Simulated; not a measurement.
# RuAs (Pnma): probes of nuclei, edges and cores, part 2 of 2

Aim: for RuAs (Pnma) in the cell below, make these runs: field gradients and densities at the nuclei; the cell as listed in the source, atoms relaxed.

DFT PBE, scalar-relativistic, plane waves, PAW. The steps go on from the part before.

## Step 3: The cell as listed in the source

Contents of input.yaml:

```yaml
crystal:
  lattice:
    - [5.7315034, 0.0, 0.0]
    - [0.0, 3.34277818, 0.0]
    - [0.0, 0.0, 6.36869092]
  atoms:
    - { symbol: As, position: [0.6965207368, 0.25, 0.0689508595] }
    - { symbol: As, position: [0.303479262, 0.75, 0.9310491565] }
    - { symbol: As, position: [0.1965207368, 0.25, 0.4310491405] }
    - { symbol: As, position: [0.803479262, 0.75, 0.5689508435] }
    - { symbol: Ru, position: [0.4989466458, 0.25, 0.7034052949], spin: 0.24 }
    - { symbol: Ru, position: [0.5010533554, 0.75, 0.296594698], spin: -0.24 }
    - { symbol: Ru, position: [0.9989466458, 0.25, 0.7965947051], spin: 0.24 }
    - { symbol: Ru, position: [0.0010533554, 0.75, 0.203405302], spin: -0.24 }
basis:
  ecutwfc: 420
  ecutrho_ratio: 4
kpoints:
  mp_grid: { grid: [6, 10, 6] }
hamiltonian:
  xc: pbe
  pseudopotentials: { kind: paw, frozen_core: stored }
scf:
  occupations: { method: gaussian, width: 0.05 }
output:
  forces: true
  stress: true
  eigenvalues: true
  populations: true
  efg:
    contact_densities: true
    quadrupole_moments_barn: { As: 0.311, Ru: 0.079 }
magnetization:
  spin_polarized: true
relax:
  f_tol: 0.01
  max_steps: 40
```

Launch:

```sh
> dft run input.yaml --threads 2 --pin off --max-ram 5120MiB --backend cpu --events-out ev --progress --plain --runs-dir out
```

Log:

```text
Warning: output.stress: scf.convergence.dr2_threshold = 1e-7 eV (the SCF's general default) is looser than the 8e-10 eV advised for a printed stress (1e-10 eV for each atom of the cell: 8). What an SCF threshold leaves in a stress goes as its square root, and in the free energy as the threshold itself, and one threshold admits the most on a small cell: of the crystals measured, under no hybrid functional and no lock of the moments, on runs that ended without the residual-converged pass, on stresses that held no estimate of that error, the worst erred by over 100 MPa in a component at 1e-7 eV an atom and by under 5 at 1e-10. Every solve of this run answers to scf.convergence.dr2_threshold, and the tensor of one is reported: a single SCF on the reported geometry and on this run's grids (its basis.xc_grid and basis.ecutrho_ratio typed), with scf.convergence.dr2_threshold at 8e-10 eV or tighter, prints it and tightens no other solve. Else set scf.convergence.dr2_threshold to 8e-10 eV or tighter. The threshold is an SCF's pass mark: one that does not reach it within its budget of iterations ends unconverged, or closes short of it on a stop that the run arms, and scf.convergence.dr2_threshold's page says what that costs each kind of run
Warning: RAYON_NUM_THREADS=2 ignored (pool sized by the plan → 2); use --threads N
Ru: output.efg is read without spin–orbit coupling, which moves field gradients at and beside such atoms by some per cent and up to a factor of two; PAW files take it under magnetization.noncollinear and magnetization.spin_orbit
Engine: dft, x86_64-unknown-linux-gnu
Pseudopotentials: kind: paw
Pseudopotential: As, paw, valence charge 15, recommended cutoff 420 eV (normal), As.paw
Pseudopotential: Ru, paw, valence charge 16, recommended cutoff 420 eV (normal), Ru.paw
Functional definition: PBE
  parameter kappa = 0.804
  parameter beta = 0.06672455060314922
  exchange = pbe_x(kappa = kappa, mu = beta*pi^2/3)
  correlation = pbe_c(beta = beta)
Crystal: 8 atoms, lattice volume = 122.019 Å³
Basis set: ecut = 420 eV, 2401 PW (Γ), exchange–correlation on 80×48×90 points (8 copies of the dense FFT grid, shifted against one another)
Bands: 75, of which v1, the nominal top of the filled ones, is band 62 counted from 1 (61 counted from 0)
Symmetry: 4 space group operations
Space group: Pmc21 (ITA 26), of the structure as read, at distance tolerance 5.0e-5 Å
Magnetic group: BNS 62.443 (UNI 541), of the structure as read, at distance tolerance 5.0e-5 Å
k-points: 96 of 360 (time reversal used)
Non-local potential: As, projectors of the file, l = 0: 2, l = 1: 2, l = 2: 3, l = 3: 1
Non-local potential: Ru, projectors of the file, l = 0: 3, l = 1: 2, l = 2: 2, l = 3: 1
PAW form: soft (Blöchl's): semilocal exchange-correlation on the pseudo side does not see the compensation charge
PAW one-centre angular grid: As, 590 points (default); XC on 64 Gauss nodes
PAW one-centre angular grid: Ru, 590 points (default); XC on 64 Gauss nodes
Initial density: superposition of atomic densities (chi_scale 0.1, normalization cell)
Starting moments: Σ|m| = 0.96 μB on 4 of 8 sites
Starting magnetic order: antiferromagnet; an inversion exchanges its spin sublattices: spin-degenerate at every k-point
Initial wavefunctions: pseudopotential atomic-orbital guess
Functional: x = pbe(κ = 0.804, μ = 0.2195149727645171), c = pbe(β = 0.06672455060314922)
SCF iter   1: F=—  HF=-42944.056456 eV  |F-HF|=—  |Δ(HF+E_count)|=         —  Δρ=3.73e-2 (↑3.73e-2 ↓3.73e-2)  dr2=6.36e0  dr2_m=3.28e-2  M=-0.000 μB ∫|m|=0.833 μB  β_m=0.30  ethr=3.10e-3  ⟨swp⟩=5.4  Hψ=46316  notcnv=0  defer=37
Mixer restart at iter 1: flushing history
preconditioner: auto → Kerker (q_TF=auto, 2.736 Å⁻¹)  [metal: Δε(μ)=0.010 eV  Ē_g=8.091 eV  σ=0.050 eV  W_gap=0.11  n_scr=42 (ndim 8)  ℏωp=24.2 eV  f_vac=0.000  D(μ)=4.76/eV (n_scr^D=38)]
spin=Collinear: Kerker preconditioning applied to the charge; magnetization (m = ρ↑ − ρ↓) channel mixes plain (no charge-response kernel on spin).
SCF iter   2: F=—  HF=-42941.818562 eV  |F-HF|=—  |Δ(HF+E_count)|=    2.24e0  Δρ=2.39e-2 (↑2.39e-2 ↓2.39e-2)  dr2=2.18e0  dr2_m=2.42e-2  M=-0.000 μB ∫|m|=0.859 μB  β_m=0.51  ethr=3.10e-3  ⟨swp⟩=2.0  Hψ=18140  notcnv=0  defer=1034
SCF iter   3: F=—  HF=-42941.107300 eV  |F-HF|=—  |Δ(HF+E_count)|=   7.11e-1  Δρ=7.46e-3 (↑7.46e-3 ↓7.46e-3)  dr2=2.08e-1  dr2_m=5.20e-3  M=0.000 μB ∫|m|=0.906 μB  β_m=0.76  ethr=1.76e-3  ⟨swp⟩=2.0  Hψ=19394  notcnv=0  defer=1040
SCF iter   4: F=—  HF=-42941.222137 eV  |F-HF|=—  |Δ(HF+E_count)|=         —  Δρ=2.48e-3 (↑2.48e-3 ↓2.48e-3)  dr2=2.74e-2  dr2_m=1.44e-3  M=0.000 μB ∫|m|=0.987 μB  β_m=0.76  ethr=1.68e-4  ⟨swp⟩=3.0  Hψ=29970  notcnv=0  defer=1082
Mixer restart at iter 4: flushing history
SCF iter   5: F=—  HF=-42941.213193 eV  |F-HF|=—  |Δ(HF+E_count)|=   8.94e-3  Δρ=1.15e-3 (↑1.15e-3 ↓1.15e-3)  dr2=6.49e-3  dr2_m=4.15e-4  M=0.000 μB ∫|m|=1.012 μB  β_m=0.78  ethr=2.21e-5  ⟨swp⟩=2.0  Hψ=24589  notcnv=0  defer=1082
SCF iter   6: F=—  HF=-42941.211683 eV  |F-HF|=—  |Δ(HF+E_count)|=   1.51e-3  Δρ=6.71e-4 (↑6.71e-4 ↓6.71e-4)  dr2=2.57e-3  dr2_m=1.12e-4  M=0.000 μB ∫|m|=1.025 μB  β_m=0.82  ethr=5.23e-6  ⟨swp⟩=2.0  Hψ=19008  notcnv=0  defer=1082
SCF iter   7: F=—  HF=-42941.211342 eV  |F-HF|=—  |Δ(HF+E_count)|=   3.42e-4  Δρ=1.93e-4 (↑1.93e-4 ↓1.93e-4)  dr2=2.25e-4  dr2_m=4.19e-7  M=-0.000 μB ∫|m|=1.040 μB  β_m=0.80  ethr=2.07e-6  ⟨swp⟩=2.0  Hψ=22922  notcnv=0  defer=1082
SCF iter   8: F=—  HF=-42941.211448 eV  |F-HF|=—  |Δ(HF+E_count)|=   1.06e-4  Δρ=9.88e-5 (↑9.88e-5 ↓9.88e-5)  dr2=6.33e-5  dr2_m=3.23e-8  M=-0.000 μB ∫|m|=1.042 μB  β_m=0.90  ethr=1.81e-7  ⟨swp⟩=2.0  Hψ=18020  notcnv=0  defer=1082
SCF iter   9: F=—  HF=-42941.211455 eV  |F-HF|=—  |Δ(HF+E_count)|=   6.61e-6  Δρ=4.42e-5 (↑4.42e-5 ↓4.42e-5)  dr2=1.29e-5  dr2_m=8.54e-9  M=0.000 μB ∫|m|=1.042 μB  β_m=0.95  ethr=5.11e-8  ⟨swp⟩=2.0  Hψ=19406  notcnv=0  defer=1082
SCF iter  10: F=—  HF=-42941.211461 eV  |F-HF|=—  |Δ(HF+E_count)|=   6.31e-6  Δρ=1.60e-5 (↑1.60e-5 ↓1.60e-5)  dr2=2.07e-6  dr2_m=2.20e-9  M=0.000 μB ∫|m|=1.042 μB  β_m=0.97  ethr=1.04e-8  ⟨swp⟩=2.0  Hψ=18231  notcnv=0  defer=1082
SCF iter  11: F=-42941.211461 eV  HF=-42941.211461 eV  |F-HF|=1.40e-7  |Δ(HF+E_count)|=   2.18e-7  Δρ=4.73e-6 (↑4.73e-6 ↓4.73e-6)  dr2=1.62e-7  dr2_m=8.85e-10  M=-0.000 μB ∫|m|=1.042 μB  ethr=1.67e-9  ⟨swp⟩=7.2  Hψ=53488  notcnv=0
SCF 1 converged in 11 iterations: F = -42941.211461 eV  dr2 = 1.62e-7
relax step   1: F+E_penalty+E_count = -42941.21146098 eV  Δ(F+E_penalty+E_count) = +0.000e0 eV  max|allowed force component| = 5.022e-2 eV/Å  Δτ_max = 0.0000 Å  (11 SCF iters, dr2 threshold 2.50e-6 eV, accepted)
[... 15 lines left out ...]
relax step   2: F+E_penalty+E_count = -42941.21207596 eV  Δ(F+E_penalty+E_count) = -6.150e-4 eV  max|allowed force component| = 5.048e-2 eV/Å  Δτ_max = 0.0089 Å  (8 SCF iters, dr2 threshold 1.58e-7 eV, accepted)
[... 9 lines left out ...]
relax step   3: F+E_penalty+E_count = -42941.21292101 eV  Δ(F+E_penalty+E_count) = -8.450e-4 eV  max|allowed force component| = 2.305e-2 eV/Å  Δτ_max = 0.0043 Å  (6 SCF iters, dr2 threshold 1.59e-7 eV, accepted)
[... 9 lines left out ...]
relax step   4: F+E_penalty+E_count = -42941.21324765 eV  Δ(F+E_penalty+E_count) = -3.266e-4 eV  max|allowed force component| = 1.701e-2 eV/Å  Δτ_max = 0.0069 Å  (6 SCF iters, dr2 threshold 1.11e-7 eV, accepted)
[... 7 lines left out ...]
relax step   5: F+E_penalty+E_count = -42941.21330568 eV  Δ(F+E_penalty+E_count) = -5.803e-5 eV  max|allowed force component| = 2.767e-4 eV/Å  Δτ_max = 0.0015 Å  (4 SCF iters, accepted)
SCF converged after 4 iterations
Magnetization: 0.0000 μB (62.0000 up, 62.0000 down)
Absolute magnetization: 1.0391 μB (∫|ρ↑−ρ↓|, with the PAW one-centre terms)
Spin contamination: 0.3739 ħ² per cell (⟨S²⟩ above its minimum at these occupations)
Per-site moments (μB) at R_I (Å): [(-0.0038259914304526617, 1.0158656757497604), (0.003825990358630705, 1.0158656888752402), (-0.0038259914304526804, 1.0158656757497602), (0.003825990358630727, 1.0158656888752398), (0.2168160722732763, 1.0158656757497602), (-0.2168160626060506, 1.0158656888752398), (0.2168160722732763, 1.0158656757497604), (-0.21681606260605063, 1.0158656888752402)]
Free energy (F): -42941.213306 eV
Harris-Foulkes:  -42941.213306 eV  (|F-HF|=7.05e-9)
Internal energy: -42941.209985 eV  (E = F + TS)
E sigma→0 (E₀):  -42941.211645 eV
Entropy (-TS):   -0.003321 eV (-0.415 meV/atom)
Fermi energy:    18.362232 eV
--- Per-component energies (eV) ---
  E_band       = -1005.664571
  E_kinetic    = 2487.334472
  E_local      = -11098.671631  (includes V_loc(G=0)·N_el)
  E_nonlocal   = -1293.233225
  E_hartree    = 5077.981637
  E_xc         = -1082.544902
  E_vxc        = -1279.327635  (∫ρ·V_xc dr)
  E_paw        = -21196.418716  (= ΣΔE_a)
  E_vpaw       = 22.273045  (= ΣTr[D̂ρ^β])
  E_aug_tail   = -0.000703  (compensation charges beyond the density's cutoff)
  E_ewald      = -15835.656915
  E_smearing   = -0.003321  (= −TS)
  E_closure    = -0.000000  (closes the sum)
  Σ components = -42941.213306   (vs F -42941.213306, Δ=0.00e0)
--- Forces (eV/Å), atoms counted from 1 ---
  atom   1  As     0.00005155    -0.00000000    -0.00019689
  atom   2  As    -0.00005164     0.00000000     0.00019748
  atom   3  As     0.00005155     0.00000000     0.00019689
  atom   4  As    -0.00005164    -0.00000000    -0.00019748
  atom   5  Ru     0.00001323    -0.00000000    -0.00027671
  atom   6  Ru    -0.00001315     0.00000000     0.00027668
  atom   7  Ru     0.00001323     0.00000000     0.00027671
  atom   8  Ru    -0.00001315    -0.00000000    -0.00027668
  max |Σ_I F_I| component: 1.15e-8 eV/Å
--- Stress (GPa, compression-positive) ---
        2.968649       0.000000       0.000000
        0.000000       2.070567       0.000000
        0.000000       0.000000       2.788820
  P = ⅓ Tr σ = 2.6093 GPa (26.093 kbar)
--- PAW observables at the nuclei: V_zz in 10²¹ V/m², potentials from the cell's mean, atoms counted from 1 ---
  atom   1  As V_zz =    -9.154071   η = 0.3206   by run symmetry: allowed   C_q = -68.8381 MHz
            electrostatic potential = -4523.874912 V   contact ρ = 235490.119663 e/Å³   contact ρ_s (e/Å³): all electrons -0.125016, valence -0.114235
  atom   2  As V_zz =    -9.154071   η = 0.3206   by run symmetry: allowed   C_q = -68.8381 MHz
            electrostatic potential = -4523.874912 V   contact ρ = 235490.119664 e/Å³   contact ρ_s (e/Å³): all electrons +0.125016, valence +0.114235
  atom   3  As V_zz =    -9.154071   η = 0.3206   by run symmetry: allowed   C_q = -68.8381 MHz
            electrostatic potential = -4523.874912 V   contact ρ = 235490.119663 e/Å³   contact ρ_s (e/Å³): all electrons -0.125016, valence -0.114235
  atom   4  As V_zz =    -9.154071   η = 0.3206   by run symmetry: allowed   C_q = -68.8381 MHz
            electrostatic potential = -4523.874912 V   contact ρ = 235490.119664 e/Å³   contact ρ_s (e/Å³): all electrons +0.125016, valence +0.114235
  atom   5  Ru V_zz =    +5.648888   η = 0.8408   by run symmetry: allowed   C_q = +10.7906 MHz
            electrostatic potential = -6800.127915 V   contact ρ = 719457.260653 e/Å³   contact ρ_s (e/Å³): all electrons +0.247840, valence +1.399189
  atom   6  Ru V_zz =    +5.648888   η = 0.8408   by run symmetry: allowed   C_q = +10.7906 MHz
            electrostatic potential = -6800.127916 V   contact ρ = 719457.260654 e/Å³   contact ρ_s (e/Å³): all electrons -0.247843, valence -1.399189
  atom   7  Ru V_zz =    +5.648888   η = 0.8408   by run symmetry: allowed   C_q = +10.7906 MHz
            electrostatic potential = -6800.127915 V   contact ρ = 719457.260653 e/Å³   contact ρ_s (e/Å³): all electrons +0.247840, valence +1.399189
  atom   8  Ru V_zz =    +5.648888   η = 0.8408   by run symmetry: allowed   C_q = +10.7906 MHz
            electrostatic potential = -6800.127916 V   contact ρ = 719457.260654 e/Å³   contact ρ_s (e/Å³): all electrons -0.247843, valence -1.399189
--- Band table (eV; the first three rows and the last of 192) ---
  k-point 0 ↑: bands = ["-54.1755", "-54.1546", "-54.0026", "-53.9815", "-24.4215", "-24.2739", "-24.2453", "-24.2208", "-24.2166", "-24.1975", "-24.1389", "-24.0393", "-24.0322", "-24.0025", "-23.9725", "-23.9471", "-17.8948", "-17.8928", "-17.8850", "-17.8823", "-17.8779", "-17.8775", "-17.8672", "-17.8667", "-17.8378", "-17.8310", "-17.8298", "-17.8297", "-17.8289", "-17.8283", "-17.8277", "-17.8276", "-17.8230", "-17.8193", "-17.8141", "-17.8123", "4.1587", "5.9809", "6.7996", "7.3788", "11.3368", "11.5116", "13.3667", "13.4400", "13.9871", "14.0000", "14.0826", "14.2510", "14.5181", "14.9584", "15.8150", "15.8627", "16.2255", "16.3500", "16.4185", "16.4867", "16.9688", "17.2626", "17.4939", "17.5643", "17.5814", "17.9847", "18.0940", "19.0620", "19.4633", "20.5661", "20.9144", "20.9351", "20.9742", "22.5511", "23.2649", "23.8454", "24.2359", "24.5353", "24.5783"]
[... 3 lines left out ...]
--- Relaxed structure (5 steps of the walk, 5 accepted, 0 SCFs on fresh bases) ---
  F+E_penalty+E_count = -42941.21330568 eV   max|allowed force component| = 2.767e-4 eV/Å
  atoms:
    - { symbol: As, position: [0.695638935603493, 0.24999999999999997, 0.06874055405185212] }
    - { symbol: As, position: [0.30436106428605464, 0.75, 0.9312594407528425] }
    - { symbol: As, position: [0.19563893560349307, 0.24999999999999997, 0.43125944594814786] }
    - { symbol: As, position: [0.8043610642860546, 0.75, 0.5687405592471574] }
    - { symbol: Ru, position: [0.5013910694610082, 0.24999999999999997, 0.7029480444868778] }
    - { symbol: Ru, position: [0.49860893064944406, 0.75, 0.29705195339606455] }
    - { symbol: Ru, position: [1.0013910694610082, 0.24999999999999997, 0.7970519555131221] }
    - { symbol: Ru, position: [-0.001391069350555908, 0.75, 0.20294804660393548] }
--- Löwdin populations: 8 sites ---
  site symbol       q [e]    m [muB]
     0     As     14.9110    -0.0051
     1     As     14.9110     0.0051
     2     As     14.9110    -0.0051
     3     As     14.9110     0.0051
     4     Ru     15.9512     0.2413
     5     Ru     15.9512    -0.2413
     6     Ru     15.9512     0.2413
     7     Ru     15.9512    -0.2413
  spilling = 0.004444 (of n_electrons = 124.000000)
```

Wall time 14 min (2 threads of Intel Xeon at 2.50GHz (Skylake/Cascade Lake), shared host); peak memory 1.4 GiB.

Step by step:

| step | energy from step 1 (meV/atom) | largest force component (eV/Å) |
| --- | --- | --- |
| 1 | 0.0 | 0.050 |
| 2 | -0.1 | 0.050 |
| 3 | -0.2 | 0.023 |
| 4 | -0.2 | 0.017 |
| 5 | -0.2 | 0.000 |

Step 1 is the start. The run keeps the 4 symmetry operations that it found, so it can't reach a distortion that breaks them.

Result: volume 15.252 Å³/atom, pressure 2.61 GPa, metallic, moments in the atoms' spheres Ru 0.22, -0.22 μB.

| site | Vzz (10²¹ V/m²) | η | isotope | CQ (MHz) |
| --- | --- | --- | --- | --- |
| As1 | -9.154 | 0.32 | 75As | -68.84 |
| As2 | -9.154 | 0.32 | 75As | -68.84 |
| As3 | -9.154 | 0.32 | 75As | -68.84 |
| As4 | -9.154 | 0.32 | 75As | -68.84 |
| Ru5 | 5.649 | 0.84 | 99Ru | 10.79 |
| Ru6 | 5.649 | 0.84 | 99Ru | 10.79 |
| Ru7 | 5.649 | 0.84 | 99Ru | 10.79 |
| Ru8 | 5.649 | 0.84 | 99Ru | 10.79 |

## Step 4: Summary of results

The summary covers parts 1 to 2.

```
                            quantity                     value
              largest field gradient  -9.47 × 10²¹ V/m² at As1
largest field gradient (listed cell)  -9.15 × 10²¹ V/m² at As1
         pressure at the listed cell                   2.6 GPa
```

**Reading.** At the listed cell this level shows 2.6 GPa: it wants a larger volume, 15.46 against 15.25 Å³/atom.
